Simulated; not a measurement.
# C2H3AlClF: a spread of methods and bases, part 2 of 2

Gaussian basis; the settings change from run to run.

## Step 9: PBE-QIDH/def2-mTZVP

Contents of in.yaml:

```yaml
crystal:
  periodic: [false, false, false]
  atoms:
    - {symbol: C, position_ang: [-1.238533, -0.070222, 0.648638]}
    - {symbol: C, position_ang: [-0.072078, 0.495359, 0.344010]}
    - {symbol: Cl, position_ang: [0.344838, 2.032423, 1.044512]}
    - {symbol: Al, position_ang: [1.149566, -0.391995, -0.872062]}
    - {symbol: F, position_ang: [2.590517, 0.308088, -1.243441]}
    - {symbol: H, position_ang: [-1.961072, 0.380160, 1.323205]}
    - {symbol: H, position_ang: [-1.499059, -1.030027, 0.210840]}
    - {symbol: H, position_ang: [0.777918, -1.780887, -1.511403]}
basis:
  gaussian: {orbitals: def2-mTZVP}
hamiltonian: {xc: {name: PBE-QIDH}}
output: {forces: true}
```

The run is started by

```console
$ dft run in.yaml --threads 2 --pin off --events-out ev --progress --plain --max-ram 4352MiB
```

The program printed:

```text
Functional definition: PBE-QIDH
  name "PBE-QIDH"
  cite "Brémond, Sancho-García, Pérez-Jiménez & Adamo, J. Chem. Phys. 141, 031101 (2014) doi:10.1063/1.4890314"
  cite "Perdew, Burke & Ernzerhof, Phys. Rev. Lett. 77, 3865 (1996) doi:10.1103/PhysRevLett.77.3865"
  parameter a = 3^(-1/3)
  parameter c = 1/3
  exchange = (1 - a)*pbe_x + a*exact_x
  correlation = (1 - c)*pbe_c + c*(mp2_os + mp2_ss)
982 factors; integrals over basis functions are off by at most 1.0e-3 eV
mean field evaluation 1: about -23932.5013 eV, gradient 4.3e1 eV
mean field evaluation 2: about -23932.6111 eV, gradient 4.3e1 eV
mean field evaluation 4: about -23936.3336 eV, gradient 3.2e0 eV
mean field evaluation 8: about -23936.3659 eV, gradient 3.6e-1 eV
mean field evaluation 16: about -23936.3664 eV, gradient 1.5e-4 eV
mean field -23936.36644138 eV, -879.6452420689 hartree, gradient 7.6e-6 eV, S^2 0.000000; 0 other end points of the search recorded, 0 dependent functions left out
13 core orbitals not correlated: weight in the atoms' cores, before any rotation towards them, 1.000 or more for the frozen orbitals, at most 0.000 for the correlated occupied ones
reference -23936.36645418 eV, -879.6452425390 hartree; 14, 14 occupied and 83, 83 virtual orbitals, 982 factors
second order -20.07269867 eV of doubles, -0.00000000 eV of singles
the calculation of the forces begins
Total energy: -23943.05735373 eV, -879.8911285624 hartree
Atom 0 at    -1.238533    -0.070222     0.648638 Å, force    -0.039086    -0.006314     0.017817 eV/Å
Atom 1 at    -0.072078     0.495359     0.344010 Å, force    -0.155502    -0.393193    -0.152827 eV/Å
Atom 2 at     0.344838     2.032423     1.044512 Å, force     0.056030     0.318212     0.162686 eV/Å
Atom 3 at     1.149566    -0.391995    -0.872062 Å, force     0.061646    -0.043017    -0.060732 eV/Å
Atom 4 at     2.590517     0.308088    -1.243441 Å, force    -0.045261    -0.014531     0.016081 eV/Å
Atom 5 at    -1.961072     0.380160     1.323205 Å, force     0.107869    -0.078838    -0.108262 eV/Å
Atom 6 at    -1.499059    -1.030027     0.210840 Å, force     0.004599     0.159103     0.094595 eV/Å
Atom 7 at     0.777918    -1.780887    -1.511403 Å, force     0.009705     0.058579     0.030642 eV/Å
Dipole moment:    -0.431372    -0.391504     0.001315 e Å
```

Wall time 7.5 s (2 threads of Arm Neoverse V1, shared host); peak memory 0.41 GiB.

Largest force 0.450 eV/Å, dipole 2.80 D.

## Step 10: CAM-B3LYP/def2-SVPD

Set apart from the defaults: multiplicity 3, atoms shaken by 0.03 Å, a grid of angular degree 11, high accuracy.

Contents of in.yaml:

```yaml
crystal:
  periodic: [false, false, false]
  atoms:
    - {symbol: C, position_ang: [-1.224088, -0.095108, 0.652355]}
    - {symbol: C, position_ang: [-0.047280, 0.474220, 0.392169]}
    - {symbol: Cl, position_ang: [0.361340, 1.979138, 0.978475]}
    - {symbol: Al, position_ang: [1.130537, -0.387195, -0.848141]}
    - {symbol: F, position_ang: [2.625914, 0.380811, -1.203061]}
    - {symbol: H, position_ang: [-1.983879, 0.476715, 1.301987]}
    - {symbol: H, position_ang: [-1.463123, -1.020953, 0.215136]}
    - {symbol: H, position_ang: [0.790563, -1.807531, -1.497540]}
basis:
  gaussian: {orbitals: def2-SVPD, final_grid: {core_spheres: 5, valence_spheres: 4, degree: 11}}
magnetization: {spin_polarized: true, initial_magnetization: 2}
hamiltonian: {xc: {name: CAM-B3LYP}}
accuracy: high
```

The command is unchanged.

The program printed:

```text
Functional definition: CAM-B3LYP
  name "CAM-B3LYP"
  cite "Yanai, Tew & Handy, Chem. Phys. Lett. 393, 51 (2004) doi:10.1016/j.cplett.2004.06.011"
  cite "Iikura, Tsuneda, Yanai & Hirao, J. Chem. Phys. 115, 3540 (2001) doi:10.1063/1.1383587"
  cite "Becke, Phys. Rev. A 38, 3098 (1988) doi:10.1103/PhysRevA.38.3098"
  cite "Lee, Yang & Parr, Phys. Rev. B 37, 785 (1988) doi:10.1103/PhysRevB.37.785"
  cite "Vosko, Wilk & Nusair, Can. J. Phys. 58, 1200 (1980) doi:10.1139/p80-159"
  parameter alpha = 0.19
  parameter beta = 0.46
  parameter omega = 0.33/bohr
  parameter ac = 0.81
  # Exact exchange under (alpha + beta erf(omega r))/r, Becke's under what is left of 1/r.
  exchange = (1 - alpha - beta)*b88_x + beta*b88_x_sr(omega) + alpha*exact_x + beta*exact_x_lr(omega)
  correlation = (1 - ac)*vwn5_c + ac*lyp_c
2755 factors; integrals over basis functions are off by at most 3.9e-9 eV
673 factors; integrals over basis functions are off by at most 1.6e-9 eV
mean field evaluation 1: about -23936.5518 eV, gradient 4.2e1 eV
mean field evaluation 2: about -23928.0524 eV, gradient 6.1e1 eV
mean field evaluation 4: about -23945.3125 eV, gradient 2.5e0 eV
mean field evaluation 8: about -23945.8439 eV, gradient 1.0e0 eV
mean field evaluation 16: about -23946.1131 eV, gradient 5.9e-2 eV
mean field evaluation 32: about -23946.1133 eV, gradient 6.6e-6 eV
mean field -23946.11334484 eV, -880.0034341643 hartree, gradient 7.2e-8 eV, S^2 2.006677; 2 other end points of the search recorded, 0 dependent functions left out
reference -23946.11336816 eV, -880.0034350212 hartree; 28, 26 occupied and 110, 112 virtual orbitals, 2755 factors
Total energy: -23946.11336816 eV, -880.0034350212 hartree
```

It took 12 s on 2 threads of Arm Neoverse V1, shared host; peak memory 0.93 GiB.

⟨S²⟩ 2.007.

## Step 11: The runs in one table

```tsv
level	charge	multiplicity	geometry	functions	energy (eV)	time
r2SCANh/def2-mTZVPP	0	1	shaken	126	-23952.791	11 s
B97M-V/def2-TZVP	0	1	relaxed	185	-23957.603	3.7 s
BLYP/aug-cc-pVDZ	0	1	relaxed	150	-23960.412	7.5 s
r2SCAN50/6-31++G**	0	1	relaxed	121	-23954.648	14 s
PBE0-DH/def2-SVP	0	1	relaxed	93	-23936.556	6 s
wB97/aug-cc-pVTZ	0	1	relaxed	307	-23962.280	21 s
PBE0-DH/def2-mTZVP	0	3	shaken	110	-23939.048	21 s
PBE-QIDH/def2-mTZVP	0	1	relaxed	110	-23943.057	7.5 s
CAM-B3LYP/def2-SVPD	0	3	shaken	138	-23946.113	12 s
```

## Step 12: Summary of results

What follows sums up all 2 parts.

| quantity | value |
| --- | --- |
| runs | 9 |
| quickest | B97M-V/def2-TZVP, 3.7 s |
| slowest | wB97/aug-cc-pVTZ, 21 s |
| spread of total energies, same state and geometry | 25.7 eV |
| dipole, same state and geometry | 2.27 to 2.80 D |

wB97/aug-cc-pVTZ took 6 times as long as B97M-V/def2-TZVP. The jobs differ in tasks and options as well as level. Total energies at one charge and spin differ by 26 eV between levels, so only differences within one level mean anything. At the PBE0-D4/def2-TZVP geometry and in the same state, runs without warnings or point charges leave forces up to 0.45 eV/Å (PBE-QIDH/def2-mTZVP), against 35.4 eV/Å where the atoms were moved. At that geometry and state the dipole changes by 23 % between the lowest and highest value.
